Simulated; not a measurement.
# TiAu: densities and their differences, part 2 of 2

Aim: see in TiAu how the density differs from that of free atoms, which states sit where, how expansion changes the bonding charge, how the density follows a moved atom and how the functional moves the density. The geometry is as listed and is not relaxed.

DFT PBE, scalar-relativistic, plane waves, PAW. The steps go on from the part before.

## Step 5: The cell at 106 % of its volume

Fractional coordinates and the k mesh are kept.

input.yaml reads:

```yaml
crystal:
  lattice:
    - [3.3874211182, 0.0, 0.0]
    - [0.0, 3.3874211182, 0.0]
    - [0.0, 0.0, 6.2226174847]
  atoms:
    - { symbol: Ti, position: [0.0, 0.5, 0.86449885] }
    - { symbol: Ti, position: [0.5, 0.0, 0.13550115] }
    - { symbol: Au, position: [0.0, 0.5, 0.36034485] }
    - { symbol: Au, position: [0.5, 0.0, 0.63965515] }
basis:
  ecutwfc: 420
  fft_grid_basis: typed
kpoints:
  mp_grid: { grid: [10, 10, 6] }
hamiltonian:
  xc: pbe
  pseudopotentials: { kind: paw }
scf:
  occupations: { method: gaussian, width: 0.05 }
output:
  forces: true
  stress: true
  eigenvalues: true
  bader: true
  write_density: true
  volumetric_format: npy
  elf: true
```

Launch:

```
$ dft run input.yaml --threads 1 --pin off --max-ram 2560MiB --backend cpu --events-out ev --progress --plain --runs-dir out
```

Output (excerpt; [...] marks lines left out):

```text
Warning: RAYON_NUM_THREADS=1 ignored (pool sized by the plan → 1); use --threads N
[...]
Pseudopotentials: kind: paw
Pseudopotential: Ti, paw, valence charge 12, recommended cutoff 420 eV (normal), Ti.paw
Pseudopotential: Au, paw, valence charge 19, recommended cutoff 420 eV (normal), Au.paw
Functional definition: PBE
[...]
Crystal: 4 atoms, lattice volume = 71.402 Å³
Basis set: ecut = 420 eV, 1409 PW (Γ), exchange–correlation on 48×48×90 points (8 copies of the dense FFT grid, shifted against one another)
Bands: 38, of which v1, the nominal top of the filled ones, is band 31 counted from 1 (30 counted from 0)
Symmetry: 16 space group operations
Space group: P4/nmm (ITA 129), of the structure as read, at distance tolerance 4.1e-5 Å
k-points: 84 of 600
[...]
SCF iter   1: F=—  HF=-31299.723691 eV  |F-HF|=—  |Δ(HF+E_count)|=         —  Δρ=5.50e-3  dr2=4.04e-2  ethr=1.77e-3  ⟨swp⟩=3.6  Hψ=9657  notcnv=0
[...]
SCF converged after 7 iterations
Free energy (F): -31299.721406 eV
[...]
E sigma→0 (E₀):  -31299.719813 eV
Entropy (-TS):   -0.003188 eV (-0.797 meV/atom)
Fermi energy:    16.337481 eV
[...]
--- Forces (eV/Å), atoms counted from 1 ---
  atom   1  Ti     0.00000000     0.00000000    -0.01225203
  atom   2  Ti    -0.00000000     0.00000000     0.01225203
  atom   3  Au    -0.00000000     0.00000000    -0.10937483
  atom   4  Au     0.00000000     0.00000000     0.10937483
[...]
--- Stress (GPa, compression-positive) ---
       -4.925448      -0.000000       0.000000
       -0.000000      -4.925448       0.000000
        0.000000       0.000000      -5.717737
  P = ⅓ Tr σ = -5.1895 GPa (-51.895 kbar)
--- Band table (eV; the first three rows and the last of 84) ---
[...]
--- Bader charges: 4 sites ---
  site symbol  charge [e]  shift [e]
     0     Ti      0.9487     0.0018
     1     Ti      0.9487     0.0018
     2     Au     -0.9487     0.0018
     3     Au     -0.9487     0.0018
  estimated error of the sums over rays = 6.2e-4 e
```

Run time: 64 s. Hardware: 1 thread of Arm Neoverse N1, shared host; peak memory 0.43 GiB.

Deformation density at this volume.

Deformation density in a lattice plane of the grid's cell (edges 3.39 and 6.22 Å, at 0.000 of the third edge), which holds Ti and Au.

Ten even steps from ' ' (-188.43 × 10⁻³ e/Å³) to '@' (57.78 × 10⁻³ e/Å³):
```
@@@@@@%%%%##########%%%%@@@@
%%%%%%%%%%%%%%%%%%%%%%%%%%%%
%%%%%%@@@@@@%%%%%%@@@@@@%%%%
%%%%%%@@%%##**++**##%%@@%%%%
%%%%%%%%##==::::::==##%%%%%%
%%%%%%##++..==%%==..++##%%%%
%%%%%%**++++%%@@%%++++**%%%%
%%%%##**==++******++==**##%%
%%%%##**==--::::::--==**##%%
%%%%%%####**++++++**####%%%%
%%%%%%%%%%%%%%%%%%%%%%%%%%%%
%%%%%%%%%%%%%%%%%%%%%%%%%%%%
%%%%%%%%%%##########%%%%%%%%
%%%%%%####****++****####%%%%
%%%%####****++--++****####%%
%%####****##**==**##****####
%%%%##**++++--  --++++**##%%
%%%%%%##**++==..==++**##%%%%
@@@@%%%%##**==::==**##%%%%@@
@@@@@@%%%%**++==++**%%%%@@@@
```
Columns run along the first of these edges and rows up along the second, over one cell in 14 and 20 even steps from the bottom left corner. Atoms in the plane (fractional): Ti at (0.50, 0.14), Au at (0.50, 0.64).

Describe the bonding charge.

- Au–Ti (2.77 Å): Δρ is +0.05 e/Å³ at the midpoint.
- Ti–Ti (2.93 Å): Δρ is +0.01 e/Å³ at the midpoint.
- Au–Au (2.96 Å): Δρ is +0.03 e/Å³ at the midpoint.
- The rearranged charge, half the integral of |Δρ|, is about 0.26 e an atom.
- Bader charges: Ti +0.95 and Au −0.95 e.

Does the calculation give a gap?

It is a metal at this level of theory.

## Step 6: Moving Au3 by 0.05 Å

The shift is (-0.041, -0.001, -0.029) Å; all periodic copies of the atom move with it.

input.yaml reads:

```yaml
crystal:
  lattice:
    - [3.32226218, 0.0, 0.0]
    - [0.0, 3.32226218, 0.0]
    - [0.0, 0.0, 6.10292196]
  atoms:
    - { symbol: Ti, position: [0.0, 0.5, 0.86449885] }
    - { symbol: Ti, position: [0.5, 0.0, 0.13550115] }
    - { symbol: Au, position: [-0.0121826519, 0.4997788655, 0.3555359684] }
    - { symbol: Au, position: [0.5, 0.0, 0.63965515] }
basis:
  ecutwfc: 420
  fft_grid_basis: typed
kpoints:
  mp_grid: { grid: [10, 10, 6] }
hamiltonian:
  xc: pbe
  pseudopotentials: { kind: paw }
scf:
  occupations: { method: gaussian, width: 0.05 }
output:
  forces: true
  stress: true
  eigenvalues: true
  bader: true
  write_density: true
  volumetric_format: npy
```

Launch:

```
$ dft run input.yaml --threads 1 --pin off --max-ram 2560MiB --backend cpu --events-out ev --progress --plain --runs-dir out
```

Output (excerpt; [...] marks lines left out):

```text
Warning: RAYON_NUM_THREADS=1 ignored (pool sized by the plan → 1); use --threads N
[...]
Pseudopotentials: kind: paw
Pseudopotential: Ti, paw, valence charge 12, recommended cutoff 420 eV (normal), Ti.paw
Pseudopotential: Au, paw, valence charge 19, recommended cutoff 420 eV (normal), Au.paw
Functional definition: PBE
[...]
Crystal: 4 atoms, lattice volume = 67.361 Å³
Basis set: ecut = 420 eV, 1341 PW (Γ), exchange–correlation on 48×48×90 points (8 copies of the dense FFT grid, shifted against one another)
Bands: 38, of which v1, the nominal top of the filled ones, is band 31 counted from 1 (30 counted from 0)
Symmetry: 1 space group operations
Space group: P1 (ITA 1), of the structure as read, at distance tolerance 4.1e-5 Å
k-points: 304 of 600 (time reversal used)
[...]
SCF converged after 7 iterations
Free energy (F): -31299.749112 eV
[...]
E sigma→0 (E₀):  -31299.747684 eV
Entropy (-TS):   -0.002857 eV (-0.714 meV/atom)
Fermi energy:    17.577732 eV
[...]
--- Forces (eV/Å), atoms counted from 1 ---
  atom   1  Ti    -0.02571325    -0.00046748     0.05325299
  atom   2  Ti    -0.17608638    -0.00321145    -0.22210261
  atom   3  Au     0.27389877     0.00499762     0.21581645
  atom   4  Au    -0.07209468    -0.00131866    -0.04696621
[...]
--- Stress (GPa, compression-positive) ---
        3.226608       0.001937       0.174219
        0.001937       3.278188       0.003159
        0.174219       0.003159       2.426558
  P = ⅓ Tr σ = 2.9771 GPa (29.771 kbar)
--- Band table (eV; the first three rows and the last of 304) ---
[...]
--- Bader charges: 4 sites ---
  site symbol  charge [e]  shift [e]
     0     Ti      0.9648     0.0017
     1     Ti      0.9725     0.0015
     2     Au     -0.9726     0.0015
     3     Au     -0.9647     0.0017
  estimated error of the sums over rays = 6.2e-4 e
```

It took 2.4 min on 1 thread of Arm Neoverse N1, shared host; peak memory 0.73 GiB.

Change of the density less the rigid motion of the neutral atom's own density.

About 0.05 e is rearranged in the cell. The largest gain outside the cores, 0.02 e/Å³, lies at the edge of the Au core regions, and the largest loss, 0.02 e/Å³, at the edge of the Au core regions.

The force on it changes by 0.37 eV/Å along the move, against it: a stiffness of about 7.4 eV/Å² for this sublattice shift.

## Step 7: The same cell with LDA

input.yaml reads:

```yaml
crystal:
  lattice:
    - [3.32226218, 0.0, 0.0]
    - [0.0, 3.32226218, 0.0]
    - [0.0, 0.0, 6.10292196]
  atoms:
    - { symbol: Ti, position: [0.0, 0.5, 0.86449885] }
    - { symbol: Ti, position: [0.5, 0.0, 0.13550115] }
    - { symbol: Au, position: [0.0, 0.5, 0.36034485] }
    - { symbol: Au, position: [0.5, 0.0, 0.63965515] }
basis:
  ecutwfc: 420
  fft_grid_basis: typed
kpoints:
  mp_grid: { grid: [10, 10, 6] }
hamiltonian:
  xc: lda
  pseudopotentials: { kind: paw }
scf:
  occupations: { method: gaussian, width: 0.05 }
output:
  forces: true
  stress: true
  eigenvalues: true
  bader: true
  write_density: true
  volumetric_format: npy
```

Launch:

```
$ dft run input.yaml --threads 1 --pin off --max-ram 2560MiB --backend cpu --events-out ev --progress --plain --runs-dir out
```

Output (excerpt; [...] marks lines left out):

```text
Warning: RAYON_NUM_THREADS=1 ignored (pool sized by the plan → 1); use --threads N
[...]
Pseudopotentials: kind: paw
Pseudopotential: Ti, paw, valence charge 12, recommended cutoff 420 eV (normal), Ti.paw
Pseudopotential: Au, paw, valence charge 19, recommended cutoff 420 eV (normal), Au.paw
Functional definition: SPW92
[...]
Crystal: 4 atoms, lattice volume = 67.361 Å³
Basis set: ecut = 420 eV, 1341 PW (Γ)
Bands: 38, of which v1, the nominal top of the filled ones, is band 31 counted from 1 (30 counted from 0)
Symmetry: 16 space group operations
Space group: P4/nmm (ITA 129), of the structure as read, at distance tolerance 4.1e-5 Å
k-points: 84 of 600
[...]
SCF iter   1: F=—  HF=-30632.409525 eV  |F-HF|=—  |Δ(HF+E_count)|=         —  Δρ=1.00e-2  dr2=8.60e-2  ethr=1.77e-3  ⟨swp⟩=3.8  Hψ=9663  notcnv=0
[...]
SCF iter   7: F=-30632.394582 eV  HF=-30632.394582 eV  |F-HF|=8.72e-9  |Δ(HF+E_count)|=   2.36e-8  Δρ=4.99e-6  dr2=1.47e-8  ethr=1.61e-10  ⟨swp⟩=7.8  Hψ=11778  notcnv=0
[...]
SCF converged after 7 iterations
Free energy (F): -30632.394582 eV
[...]
E sigma→0 (E₀):  -30632.393177 eV
Entropy (-TS):   -0.002812 eV (-0.703 meV/atom)
Fermi energy:    17.204887 eV
[...]
--- Forces (eV/Å), atoms counted from 1 ---
  atom   1  Ti     0.00000000     0.00000000    -0.08308336
  atom   2  Ti    -0.00000000     0.00000000     0.08308336
  atom   3  Au    -0.00000000     0.00000000    -0.05872004
  atom   4  Au     0.00000000     0.00000000     0.05872004
[...]
--- Stress (GPa, compression-positive) ---
       -7.753342       0.000000       0.000000
        0.000000      -7.753342       0.000000
        0.000000       0.000000      -9.111579
  P = ⅓ Tr σ = -8.2061 GPa (-82.061 kbar)
--- Band table (eV; the first three rows and the last of 84) ---
[...]
--- Bader charges: 4 sites ---
  site symbol  charge [e]  shift [e]
     0     Ti      0.9188     0.0017
     1     Ti      0.9188     0.0017
     2     Au     -0.9188     0.0017
     3     Au     -0.9188     0.0017
  estimated error of the sums over rays = 5.6e-4 e
```

Run time: 57 s. Hardware: 1 thread of Arm Neoverse N1, shared host; peak memory 0.42 GiB.

Density with LDA less that of the base run, valid outside the PAW spheres.

The difference in a lattice plane of the grid's cell (edges 3.32 and 6.10 Å, at 0.000 of the third edge), which holds Ti and Au.

Values in 10⁻³ e/Å³, 12 rows by 6 columns:
```
 -4.60  -4.04  -2.34  -0.13  -2.34  -4.04
 -2.94  -2.39   0.31   3.22   0.31  -2.39
 -1.77   0.61   0.05  -8.43   0.05   0.61
 -0.97   2.47 -14.40  43.17 -14.40   2.47
 -0.81   3.31 -13.97   8.99 -13.97   3.31
 -1.36   1.01   2.83  -2.45   2.83   1.01
 -0.81  -1.30  -0.45   0.24  -0.45  -1.30
 -0.97  -1.22   0.60   2.78   0.60  -1.22
 -1.77   0.95   5.69  -1.98   5.69   0.95
 -2.94   3.87  -8.17 -15.20  -8.17   3.87
 -4.60   1.88  -4.34 -11.34  -4.34   1.88
 -5.35  -2.97   5.83   7.09   5.83  -2.97
```
Columns run along the first of these edges and rows up along the second, over one cell in 6 and 12 even steps from the bottom left corner. Atoms in the plane (fractional): Ti at (0.50, 0.14), Au at (0.50, 0.64).

What differs between the two levels of theory?

- LDA has more density at the edge of the Ti core regions (up to 0.007 e/Å³) and less 1.9 Å from a Ti nucleus (by 0.005 e/Å³).
- Bader charges are Ti +0.96 and Au −0.96 e with PBE and Ti +0.92 and Au −0.92 e with LDA.

## Step 8: Outcome

The summary covers parts 1 to 2.

| quantity | value |
| --- | --- |
| gap on the mesh | none (metal) |
| pressure | 2.8 GPa |
| Bader charges | Ti +0.96, Au -0.96 e |
| the states at the Fermi level | Ti 3d (85 %) |
| at 106 % volume | -5.2 GPa, gap none (metal), Bader Ti +0.95, Au -0.95 e |
| stiffness against the shift of Au3 | 7.4 eV/Å² |
| with LDA | gap none (metal), -8.2 GPa, 57 s against 67 s |

Au–Ti (2.72 Å): Δρ is +0.05 e/Å³ at the midpoint. Ti–Ti (2.87 Å): Δρ is +0.01 e/Å³ at the midpoint. Au–Ti goes from 2.72 to 2.77 Å with the volume, and the deformation density at its midpoint stays at +0.05 e/Å³. LDA has more density at the edge of the Ti core regions (up to 0.007 e/Å³) and less 1.9 Å from a Ti nucleus (by 0.005 e/Å³). The runs treat Au without spin-orbit coupling.
